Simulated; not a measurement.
# C3H8AlF2N: a short trajectory

What does C3H8AlF2N do in its first 25 fs at constant energy, with the temperature set to 700 K?

Program: an electronic-structure code, Gaussian basis. Level of theory: PBE/def2-SVP. These are calculated values, not measurements.

### Step 1. The relaxed structure

An earlier PBE0-D4 in a triple-zeta def2 set relaxation fixed the geometry.

SMILES `CC(C)[NH][Al]([F])[F]`, 15 atoms, charge 0, spin multiplicity 1.

Atoms are counted from 1 here; the program's logs count them from 0.

Bond lengths: C1–C2 1.522 Å, C1–H8 1.095 Å, C1–H9 1.093 Å, C1–H10 1.092 Å, C2–C3 1.522 Å, C2–N4 1.457 Å, C2–H11 1.096 Å, C3–H12 1.093 Å, C3–H13 1.092 Å, C3–H14 1.095 Å, N4–Al5 1.747 Å, N4–H15 1.011 Å, Al5–F6 1.642 Å, Al5–F7 1.641 Å. Angles: C2–C1–H8 110.4°, C2–C1–H9 111.2°, C2–C1–H10 110.9°, H8–C1–H9 107.8°, H8–C1–H10 108.0°, H9–C1–H10 108.5°, C1–C2–C3 111.2°, C1–C2–N4 111.2°, C1–C2–H11 108.1°, C3–C2–N4 111.2°, C3–C2–H11 108.1°, N4–C2–H11 107.0°, C2–C3–H12 111.2°, C2–C3–H13 110.9°, C2–C3–H14 110.4°, H12–C3–H13 108.5°, H12–C3–H14 107.8°, H13–C3–H14 108.0° and more.

### Step 2. Dynamics

File in.yaml:

```yaml
crystal:
  periodic: [false, false, false]
  atoms:
    - {symbol: C, position_ang: [-0.587930, -0.351036, 1.561321]}
    - {symbol: C, position_ang: [0.263125, -0.098523, 0.325558]}
    - {symbol: C, position_ang: [1.051586, -1.340334, -0.063431]}
    - {symbol: N, position_ang: [-0.550568, 0.377451, -0.785895]}
    - {symbol: Al, position_ang: [-0.452380, 1.912016, -1.614294]}
    - {symbol: F, position_ang: [0.663399, 3.027513, -1.160194]}
    - {symbol: F, position_ang: [-1.463489, 2.272013, -2.855759]}
    - {symbol: H, position_ang: [-1.326970, -1.133806, 1.361637]}
    - {symbol: H, position_ang: [0.025473, -0.678627, 2.404390]}
    - {symbol: H, position_ang: [-1.125114, 0.552929, 1.854522]}
    - {symbol: H, position_ang: [0.978207, 0.697901, 0.562248]}
    - {symbol: H, position_ang: [1.685614, -1.680545, 0.759115]}
    - {symbol: H, position_ang: [1.685113, -1.142768, -0.930203]}
    - {symbol: H, position_ang: [0.371213, -2.158495, -0.321341]}
    - {symbol: H, position_ang: [-1.239078, -0.306389, -1.068475]}
basis:
  gaussian: {orbitals: def2-SVP}
hamiltonian: {xc: {name: PBE}}
md: {timestep: 0.5 fs, n_steps: 50, ensemble: nve, temperature: 700, initial_velocities: maxwell_boltzmann, seed: 675}
```

Started as:

```bash
$ dft run in.yaml --threads 4 --pin off --events-out ev --progress --plain --max-ram 11315MiB
```

The program printed, cut to the lines that bear on the results:

```text
Functional definition: PBE
  name "PBE"
  cite "Perdew, Burke & Ernzerhof, Phys. Rev. Lett. 77, 3865 (1996) doi:10.1103/PhysRevLett.77.3865"
  parent pbe
[...]
1599 factors; their error is unknown
[...]
mean field -16742.07568687 eV, -615.2599333060 hartree, gradient 4.7e-5 eV, S^2 0.000000; 0 other end points of the search recorded, 0 dependent functions left out
[...]
reference -16742.07573268 eV, -615.2599349893 hartree; 32, 32 occupied and 110, 110 virtual orbitals, 1599 factors
md step     0: t =     0.00 fs  T =   700.0 K  F+E_penalty+E_count = -16742.07568687 eV  E_kin = 1.176266 eV  conserved = -16740.89942088 eV  (30 SCF iters)
[...]
md step    12: t =     6.00 fs  T =   261.7 K  F+E_penalty+E_count = -16741.33543684 eV  E_kin = 0.439698 eV  conserved = -16740.89573851 eV  (32 SCF iters)
[...]
md step    24: t =    12.00 fs  T =   518.1 K  F+E_penalty+E_count = -16741.76813568 eV  E_kin = 0.870591 eV  conserved = -16740.89754448 eV  (33 SCF iters)
[...]
md step    36: t =    18.00 fs  T =   267.3 K  F+E_penalty+E_count = -16741.34528872 eV  E_kin = 0.449102 eV  conserved = -16740.89618686 eV  (32 SCF iters)
[...]
md step    48: t =    24.00 fs  T =   383.7 K  F+E_penalty+E_count = -16741.54092198 eV  E_kin = 0.644688 eV  conserved = -16740.89623350 eV  (32 SCF iters)
[...]
Total energy: -16741.63776595 eV, -615.2438400091 hartree
Atom 0 at    -0.574566    -0.288833     1.516810 Å, force     0.481622     1.308675     0.162331 eV/Å
Atom 1 at     0.354630    -0.104327     0.315774 Å, force    -0.075475    -2.628147    -0.099987 eV/Å
Atom 2 at     0.983332    -1.526899    -0.013984 Å, force     0.844578     1.934191    -1.491192 eV/Å
Atom 3 at    -0.386699     0.355997    -0.819600 Å, force    -1.541522    -0.193371    -2.039770 eV/Å
Atom 4 at    -0.556248     1.986216    -1.558375 Å, force     1.883105     0.178847     0.368296 eV/Å
Atom 5 at     0.697481     3.108029    -1.118150 Å, force    -1.421820    -0.821870    -0.347485 eV/Å
Atom 6 at    -1.490459     2.204948    -2.927741 Å, force    -0.079159     0.120306     0.230159 eV/Å
Atom 7 at    -1.383912    -0.967201     1.280789 Å, force    -0.679240    -0.548056    -0.231969 eV/Å
Atom 8 at    -0.124340    -0.592088     2.475176 Å, force     0.368117    -0.129551     0.062943 eV/Å
Atom 9 at    -0.977599     0.725266     1.639654 Å, force    -0.593375     0.188305     0.493746 eV/Å
Atom 10 at     1.078140     0.680373     0.492464 Å, force     1.002002     0.312537     0.518381 eV/Å
Atom 11 at     1.534641    -1.960286     0.808380 Å, force     0.651215    -0.139830     0.728934 eV/Å
Atom 12 at     1.633845    -1.499366    -0.963127 Å, force    -0.533483     0.042586     1.073685 eV/Å
Atom 13 at     0.180767    -2.218793    -0.219902 Å, force    -0.931177    -0.584260    -0.245541 eV/Å
Atom 14 at    -0.954224    -0.408236    -1.297964 Å, force     0.624611     0.959639     0.817468 eV/Å
Dipole moment:    -0.187560    -0.411558     0.271527 e Å
```

Run time: 98 s. Hardware: 4 threads of Arm Neoverse V1, shared host.

### Step 3. The trajectory

One row in 4; energies are counted from the first frame:

```csv
time (fs),T (K),potential (meV),conserved (meV),C2–C3 (Å)
0.0,700,0.0,0.00,1.522
2.0,559,239.1,2.92,1.507
4.0,430,455.3,1.60,1.494
6.0,262,740.2,3.68,1.488
8.0,267,731.7,3.61,1.494
10.0,437,443.2,1.36,1.510
12.0,518,307.6,1.88,1.531
14.0,526,294.2,1.45,1.552
16.0,428,458.4,1.74,1.570
18.0,267,730.4,3.23,1.586
20.0,240,775.7,3.32,1.599
22.0,335,613.9,1.33,1.604
24.0,384,534.8,3.19,1.598
```

Positions (Å) and forces (eV/Å) at 25.0 fs:

```xyz
15

C    -0.575   -0.289    1.517    0.482    1.309    0.162
C     0.355   -0.104    0.316   -0.075   -2.628   -0.100
C     0.983   -1.527   -0.014    0.845    1.934   -1.491
N    -0.387    0.356   -0.820   -1.542   -0.193   -2.040
Al   -0.556    1.986   -1.558    1.883    0.179    0.368
F     0.697    3.108   -1.118   -1.422   -0.822   -0.347
F    -1.490    2.205   -2.928   -0.079    0.120    0.230
H    -1.384   -0.967    1.281   -0.679   -0.548   -0.232
H    -0.124   -0.592    2.475    0.368   -0.130    0.063
H    -0.978    0.725    1.640   -0.593    0.188    0.494
H     1.078    0.680    0.492    1.002    0.313    0.518
H     1.535   -1.960    0.808    0.651   -0.140    0.729
H     1.634   -1.499   -0.963   -0.533    0.043    1.074
H     0.181   -2.219   -0.220   -0.931   -0.584   -0.246
H    -0.954   -0.408   -1.298    0.625    0.960    0.817
```

### Step 4. What came out

| quantity | value |
| --- | --- |
| length | 50 steps of 0.5 fs |
| temperature, first and last frame | 700, 441 K |
| temperature, second half | mean 375 K, from 229 to 528 K |
| swing of the potential | 795 meV |
| largest change of the conserved energy | 4.13 meV |
| range of C2–C3 | 1.488 to 1.604 Å |

What this shows: The conserved energy moves by 4.13 meV, 0.5 % of the potential's swing, so the step is short enough for this stretch. C2–C3 swings as far as any bond, by 0.12 Å; no bond breaks. A run of 25 fs gives no averages.
